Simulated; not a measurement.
# BePd: a two-dimensional strain map, part 2 of 3

Aim: for BePd, map the energy over biaxial and axial strain.

DFT PBE, scalar-relativistic, plane waves, PAW. The steps go on from the part before.

**12. At p = 0.030, q = -0.030**

input.yaml

```yaml
crystal:
  lattice:
    - [2.89739, 0.0, 0.0]
    - [0.0, 2.89739, 0.0]
    - [0.0, 0.0, 2.72861]
  atoms:
    - { symbol: Be, position: [0.0, 0.0, 0.0] }
    - { symbol: Pd, position: [0.5, 0.5, 0.5] }
basis:
  ecutwfc: 420
kpoints:
  mp_grid: { grid: [16, 16, 16] }
hamiltonian:
  xc: pbe
scf:
  occupations: { method: gaussian, width: 0.15 }
output:
  forces: true
  stress: true
  eigenvalues: true
```

The run is started by

```sh
$ dft run input.yaml --threads 1 --pin off --max-ram 1228MiB --backend cpu --events-out ev --progress --plain --runs-dir out
```

The program printed, shortened:

```text
[...]
SCF converged after 6 iterations
Free energy (F): -7066.755487 eV
[...]
E sigma→0 (E₀):  -7066.751259 eV
Entropy (-TS):   -0.008457 eV (-4.228 meV/atom)
Fermi energy:    16.229915 eV
[...]
--- Forces (eV/Å), atoms counted from 1 ---
  atom   1  Be    -0.00000000    -0.00000000     0.00000000
  atom   2  Pd    -0.00000000    -0.00000000     0.00000000
[...]
--- Stress (GPa, compression-positive) ---
       -4.237009       0.000000       0.000000
        0.000000      -4.237009       0.000000
        0.000000       0.000000       4.491750
  P = ⅓ Tr σ = -1.3274 GPa (-13.274 kbar)
--- Band table (eV; the first three rows and the last of 405) ---
  k-point 0: bands = ["-68.9880", "-34.6456", "-34.6456", "-34.5969", "6.8651", "10.8433", "11.0166", "13.8711", "14.1660", "14.1660", "21.0646", "21.0646", "22.8152", "30.0251"]
[...]
```

It took 3.5 s on 1 thread of an x86-64 CPU, shared host; peak memory 0.44 GiB.

**13. Point p = 0.030, q = 0.000**

Changes to input.yaml since step 12:

```diff
@@ -4,3 +4,3 @@
     - [0.0, 2.89739, 0.0]
-    - [0.0, 0.0, 2.72861]
+    - [0.0, 0.0, 2.813]
   atoms:
```

The run is started by

```sh
$ dft run input.yaml --threads 1 --pin off --max-ram 1228MiB --backend cpu --events-out ev --progress --plain --runs-dir out
```

The program printed, shortened:

```text
[...]
SCF converged after 6 iterations
Free energy (F): -7066.752412 eV
[...]
E sigma→0 (E₀):  -7066.747741 eV
Entropy (-TS):   -0.009341 eV (-4.671 meV/atom)
Fermi energy:    15.655396 eV
[...]
--- Forces (eV/Å), atoms counted from 1 ---
  atom   1  Be     0.00000000    -0.00000000     0.00000000
  atom   2  Pd     0.00000000     0.00000000     0.00000000
[...]
--- Stress (GPa, compression-positive) ---
       -7.156148       0.000000       0.000000
        0.000000      -7.156148       0.000000
        0.000000       0.000000      -5.239057
  P = ⅓ Tr σ = -6.5171 GPa (-65.171 kbar)
--- Band table (eV; the first three rows and the last of 405) ---
  k-point 0: bands = ["-69.5229", "-35.1757", "-35.1757", "-35.1665", "6.4582", "10.4739", "10.5618", "13.3914", "13.5192", "13.5192", "20.6745", "20.6745", "21.5109", "29.3274"]
[...]
```

Run time: 3.3 s. Hardware: 1 thread of an x86-64 CPU, shared host; peak memory 0.45 GiB.

**14. Point p = 0.030, q = 0.030**

Changes to input.yaml since step 13:

```diff
@@ -4,3 +4,3 @@
     - [0.0, 2.89739, 0.0]
-    - [0.0, 0.0, 2.813]
+    - [0.0, 0.0, 2.89739]
   atoms:
```

The run is started by

```sh
$ dft run input.yaml --threads 1 --pin off --max-ram 1228MiB --backend cpu --events-out ev --progress --plain --runs-dir out
```

The program printed, shortened:

```text
[...]
SCF converged after 6 iterations
Free energy (F): -7066.715985 eV
[...]
E sigma→0 (E₀):  -7066.710773 eV
Entropy (-TS):   -0.010424 eV (-5.212 meV/atom)
Fermi energy:    15.075178 eV
[...]
--- Forces (eV/Å), atoms counted from 1 ---
  atom   1  Be    -0.00000000     0.00000000     0.00000000
  atom   2  Pd     0.00000000    -0.00000000     0.00000000
[...]
--- Stress (GPa, compression-positive) ---
      -10.545734      -0.000000       0.000000
        0.000000     -10.545734       0.000000
        0.000000       0.000000     -10.545734
  P = ⅓ Tr σ = -10.5457 GPa (-105.457 kbar)
--- Band table (eV; the first three rows and the last of 165) ---
  k-point 0: bands = ["-70.0166", "-35.6726", "-35.6726", "-35.6726", "6.0777", "10.1249", "10.1249", "12.9356", "12.9356", "12.9356", "20.3043", "20.3043", "20.3043", "28.6688"]
[...]
```

Run time: 1.5 s. Hardware: 1 thread of an x86-64 CPU, shared host; peak memory 0.38 GiB.

**15. Point p = -0.030, q = -0.015**

Changes to input.yaml since step 14:

```diff
@@ -2,5 +2,5 @@
   lattice:
-    - [2.89739, 0.0, 0.0]
-    - [0.0, 2.89739, 0.0]
-    - [0.0, 0.0, 2.89739]
+    - [2.72861, 0.0, 0.0]
+    - [0.0, 2.72861, 0.0]
+    - [0.0, 0.0, 2.770805]
   atoms:
```

The run is started by

```sh
$ dft run input.yaml --threads 1 --pin off --max-ram 1228MiB --backend cpu --events-out ev --progress --plain --runs-dir out
```

The program printed, shortened:

```text
Warning: RAYON_NUM_THREADS=1 ignored (pool sized by the plan → 1); use --threads N
[...]
Pseudopotentials: kind: paw
Pseudopotential: Be, paw, valence charge 2, recommended cutoff 420 eV (normal), Be.paw
Pseudopotential: Pd, paw, valence charge 18, recommended cutoff 420 eV (normal), Pd.paw
Functional definition: PBE
[...]
Crystal: 2 atoms, lattice volume = 20.630 Å³
[...]
  atom   2  Pd     0.00000000    -0.00000000     0.00000000
[...]
--- Stress (GPa, compression-positive) ---
       20.256085       0.000000       0.000000
        0.000000      20.256085       0.000000
        0.000000       0.000000      19.519104
  P = ⅓ Tr σ = 20.0104 GPa (200.104 kbar)
--- Band table (eV; the first three rows and the last of 405) ---
  k-point 0: bands = ["-67.0832", "-32.7049", "-32.6990", "-32.6990", "8.3811", "12.4410", "12.4924", "16.1142", "16.1142", "16.1891", "23.7978", "24.2677", "24.2677", "33.3724"]
[...]
```

Run time: 4.2 s. Hardware: 1 thread of an x86-64 CPU, shared host; peak memory 0.44 GiB.

**16. At p = -0.030, q = 0.015**

Changes to input.yaml since step 15:

```diff
@@ -4,3 +4,3 @@
     - [0.0, 2.72861, 0.0]
-    - [0.0, 0.0, 2.770805]
+    - [0.0, 0.0, 2.855195]
   atoms:
```

The run is started by

```sh
$ dft run input.yaml --threads 1 --pin off --max-ram 1228MiB --backend cpu --events-out ev --progress --plain --runs-dir out
```

The program printed, shortened:

```text
Warning: RAYON_NUM_THREADS=1 ignored (pool sized by the plan → 1); use --threads N
[...]
Pseudopotentials: kind: paw
Pseudopotential: Be, paw, valence charge 2, recommended cutoff 420 eV (normal), Be.paw
Pseudopotential: Pd, paw, valence charge 18, recommended cutoff 420 eV (normal), Pd.paw
Functional definition: PBE
[...]
Crystal: 2 atoms, lattice volume = 21.258 Å³
[...]
  atom   2  Pd     0.00000000    -0.00000000     0.00000000
[...]
--- Stress (GPa, compression-positive) ---
       13.677606       0.000000       0.000000
        0.000000      13.677606       0.000000
        0.000000       0.000000      11.475064
  P = ⅓ Tr σ = 12.9434 GPa (129.434 kbar)
--- Band table (eV; the first three rows and the last of 405) ---
  k-point 0: bands = ["-67.6495", "-33.2872", "-33.2670", "-33.2670", "7.9271", "11.9413", "12.0725", "15.4581", "15.4581", "15.6654", "22.4909", "23.8377", "23.8377", "32.1505"]
[...]
```

It took 3.4 s on 1 thread of an x86-64 CPU, shared host; peak memory 0.44 GiB.

**17. Changing settings: xc pbesol, occupations.width 0.005**

Changes to input.yaml since step 16:

```diff
@@ -13,8 +13,8 @@
 hamiltonian:
-  xc: pbe
+  xc: pbesol
 scf:
-  occupations: { method: gaussian, width: 0.15 }
+  occupations: { method: gaussian, width: 0.005 }
 output:
   forces: true
+  eigenvalues: true
   stress: true
-  eigenvalues: true
```

The run is started by

```sh
$ dft run input.yaml --threads 1 --pin off --max-ram 1228MiB --backend cpu --events-out ev --progress --plain --runs-dir out
```

The program printed, shortened:

```text
Warning: RAYON_NUM_THREADS=1 ignored (pool sized by the plan → 1); use --threads N
[...]
Pseudopotentials: kind: paw
Pseudopotential: Be, paw, valence charge 2, recommended cutoff 420 eV (normal), Be.paw
Pseudopotential: Pd, paw, valence charge 18, recommended cutoff 420 eV (normal), Pd.paw
Functional definition: PBEsol
[...]
Crystal: 2 atoms, lattice volume = 21.258 Å³
[...]
  atom   2  Pd     0.00000000     0.00000000     0.00000000
[...]
--- Stress (GPa, compression-positive) ---
        6.621427       0.000000       0.000000
        0.000000       6.621427       0.000000
        0.000000       0.000000       6.090747
  P = ⅓ Tr σ = 6.4445 GPa (64.445 kbar)
--- Band table (eV; the first three rows and the last of 405) ---
  k-point 0: bands = ["-67.6890", "-33.3422", "-33.3304", "-33.3304", "7.7758", "11.7906", "11.9337", "15.3481", "15.3481", "15.5544", "22.3695", "23.7212", "23.7212", "32.0387"]
[...]
```

It took 3.7 s on 1 thread of an x86-64 CPU, shared host; peak memory 0.44 GiB.

```tsv
run	ending	energy change	pressure (GPa)	gap (eV)	force (eV/Å)	cycles	time
step 16	converged	-	12.9	0.00	0.00	6	3.4 s
variant	converged	not comparable	6.4	0.00	0.00	6	3.7 s
```

After a change of functional the difference of the totals has no physical meaning; the pressure goes from 12.9 to 6.4 GPa. The smearing changed too.

**18. Point p = -0.015, q = -0.030**

Changes to input.yaml since step 16:

```diff
@@ -2,5 +2,5 @@
   lattice:
-    - [2.72861, 0.0, 0.0]
-    - [0.0, 2.72861, 0.0]
-    - [0.0, 0.0, 2.855195]
+    - [2.770805, 0.0, 0.0]
+    - [0.0, 2.770805, 0.0]
+    - [0.0, 0.0, 2.72861]
   atoms:
```

The run is started by

```sh
$ dft run input.yaml --threads 1 --pin off --max-ram 1228MiB --backend cpu --events-out ev --progress --plain --runs-dir out
```

The program printed, shortened:

```text
[...]
SCF converged after 6 iterations
Free energy (F): -7066.695256 eV
[...]
E sigma→0 (E₀):  -7066.691102 eV
Entropy (-TS):   -0.008307 eV (-4.154 meV/atom)
Fermi energy:    18.304094 eV
[...]
--- Forces (eV/Å), atoms counted from 1 ---
  atom   1  Be    -0.00000000     0.00000000     0.00000000
  atom   2  Pd     0.00000000    -0.00000000     0.00000000
[...]
--- Stress (GPa, compression-positive) ---
       15.611770       0.000000       0.000000
        0.000000      15.611770       0.000000
        0.000000       0.000000      17.231563
  P = ⅓ Tr σ = 16.1517 GPa (161.517 kbar)
--- Band table (eV; the first three rows and the last of 405) ---
  k-point 0: bands = ["-67.3766", "-33.0019", "-33.0019", "-32.9927", "8.1465", "12.2092", "12.2596", "15.7659", "15.8439", "15.8439", "23.5773", "23.5773", "24.0469", "32.9146"]
[...]
```

Wall time 3.1 s (1 thread of an x86-64 CPU, shared host); peak memory 0.45 GiB.

**19. Changed: basis.precision f64, hubbard.sites [{species: Pd, l: d, u_eff: 8.0}], hubbard.double_counting fll, occupations.method tetrahedron_uncorrected, eigensolver.kind davidson, width left out**

Changes to input.yaml since step 18:

```diff
@@ -10,2 +10,3 @@
   ecutwfc: 420
+  precision: f64
 kpoints:
@@ -14,7 +15,9 @@
   xc: pbe
+  hubbard: { sites: [{ species: Pd, l: d, u_eff: 8.0 }], double_counting: fll }
 scf:
-  occupations: { method: gaussian, width: 0.15 }
+  occupations: { method: tetrahedron_uncorrected }
+  eigensolver: { kind: davidson }
 output:
   forces: true
+  eigenvalues: true
   stress: true
-  eigenvalues: true
```

The run is started by

```sh
$ dft run input.yaml --threads 1 --pin off --max-ram 1228MiB --backend cpu --events-out ev --progress --plain --runs-dir out
```

The program printed, shortened:

```text
Warning: RAYON_NUM_THREADS=1 ignored (pool sized by the plan → 1); use --threads N
Be: projections on atomic orbitals take those of the free atom [He] 2s2, of charge +0.00 (hamiltonian.pseudopotentials.projection_atoms); the dataset's partial waves leave at most 1.1e-9 of an orbital's norm unspanned inside its sphere
[...]
  atom   2  Pd    -0.00000000    -0.00000000     0.00000000
[...]
--- Stress (GPa, compression-positive) ---
       15.295514       0.000000       0.000000
        0.000000      15.295514       0.000000
        0.000000       0.000000      18.127550
  P = ⅓ Tr σ = 16.2395 GPa (162.395 kbar)
--- Band table (eV; the first three rows and the last of 405) ---
  k-point 0: bands = ["-66.3830", "-32.0693", "-32.0693", "-32.0506", "8.1295", "9.0167", "9.0417", "12.6834", "12.7617", "12.7617", "23.4208", "23.4208", "23.8813", "33.0171"]
[...]
Occupation matrices written to <dir>
```

Run time: 7 s. Hardware: 1 thread of an x86-64 CPU, shared host; peak memory 0.44 GiB.

```tsv
run	ending	energy change	pressure (GPa)	gap (eV)	force (eV/Å)	cycles	time
step 18	converged	0	16.2	0.00	0.00	6	3.1 s
variant	converged	+617.8 meV/atom (σ→0) (U changed: no physical gain or loss)	16.2	0.00	0.00	7	7 s
```

Changing the arithmetic precision, Hubbard U, smearing and solver moves the energy by +617.8 meV/atom (σ→0 values). The U term adds an energy of its own, so the shift says nothing about which run is better. Cost: 7 SCF cycles against 6, 7 s against 3.1 s.

**20. p = -0.015, q = 0.000**

Changes to input.yaml since step 18:

```diff
@@ -4,3 +4,3 @@
     - [0.0, 2.770805, 0.0]
-    - [0.0, 0.0, 2.72861]
+    - [0.0, 0.0, 2.813]
   atoms:
```

The run is started by

```sh
$ dft run input.yaml --threads 1 --pin off --max-ram 1228MiB --backend cpu --events-out ev --progress --plain --runs-dir out
```

The program printed, shortened:

```text
[...]
SCF converged after 6 iterations
Free energy (F): -7066.746468 eV
[...]
E sigma→0 (E₀):  -7066.742013 eV
Entropy (-TS):   -0.008910 eV (-4.455 meV/atom)
Fermi energy:    17.604682 eV
[...]
--- Forces (eV/Å), atoms counted from 1 ---
  atom   1  Be    -0.00000000     0.00000000     0.00000000
  atom   2  Pd     0.00000000     0.00000000     0.00000000
[...]
--- Stress (GPa, compression-positive) ---
        9.276014       0.000000       0.000000
        0.000000       9.276014       0.000000
        0.000000       0.000000       8.914377
  P = ⅓ Tr σ = 9.1555 GPa (91.555 kbar)
--- Band table (eV; the first three rows and the last of 405) ---
  k-point 0: bands = ["-67.9487", "-33.5810", "-33.5780", "-33.5780", "7.6937", "11.7561", "11.8053", "15.1702", "15.1702", "15.2383", "22.7005", "23.1494", "23.1494", "31.9668"]
[...]
```

Wall time 3.4 s (1 thread of an x86-64 CPU, shared host); peak memory 0.44 GiB.

**21. At p = -0.015, q = 0.030**

Changes to input.yaml since step 20:

```diff
@@ -4,3 +4,3 @@
     - [0.0, 2.770805, 0.0]
-    - [0.0, 0.0, 2.813]
+    - [0.0, 0.0, 2.89739]
   atoms:
```

The run is started by

```sh
$ dft run input.yaml --threads 1 --pin off --max-ram 1228MiB --backend cpu --events-out ev --progress --plain --runs-dir out
```

The program printed, shortened:

```text
Warning: RAYON_NUM_THREADS=1 ignored (pool sized by the plan → 1); use --threads N
[...]
Pseudopotentials: kind: paw
Pseudopotential: Be, paw, valence charge 2, recommended cutoff 420 eV (normal), Be.paw
Pseudopotential: Pd, paw, valence charge 18, recommended cutoff 420 eV (normal), Pd.paw
Functional definition: PBE
[...]
Crystal: 2 atoms, lattice volume = 22.244 Å³
[...]
  atom   2  Pd     0.00000000     0.00000000     0.00000000
[...]
--- Stress (GPa, compression-positive) ---
        3.827255       0.000000       0.000000
        0.000000       3.827255       0.000000
        0.000000       0.000000       2.560883
  P = ⅓ Tr σ = 3.4051 GPa (34.051 kbar)
--- Band table (eV; the first three rows and the last of 405) ---
  k-point 0: bands = ["-68.4840", "-34.1283", "-34.1155", "-34.1155", "7.2705", "11.2816", "11.4066", "14.5526", "14.5526", "14.7422", "21.4563", "22.7435", "22.7435", "30.7782"]
[...]
```

Run time: 3.4 s. Hardware: 1 thread of an x86-64 CPU, shared host; peak memory 0.45 GiB.

(Part 2 of 3 ends here.)
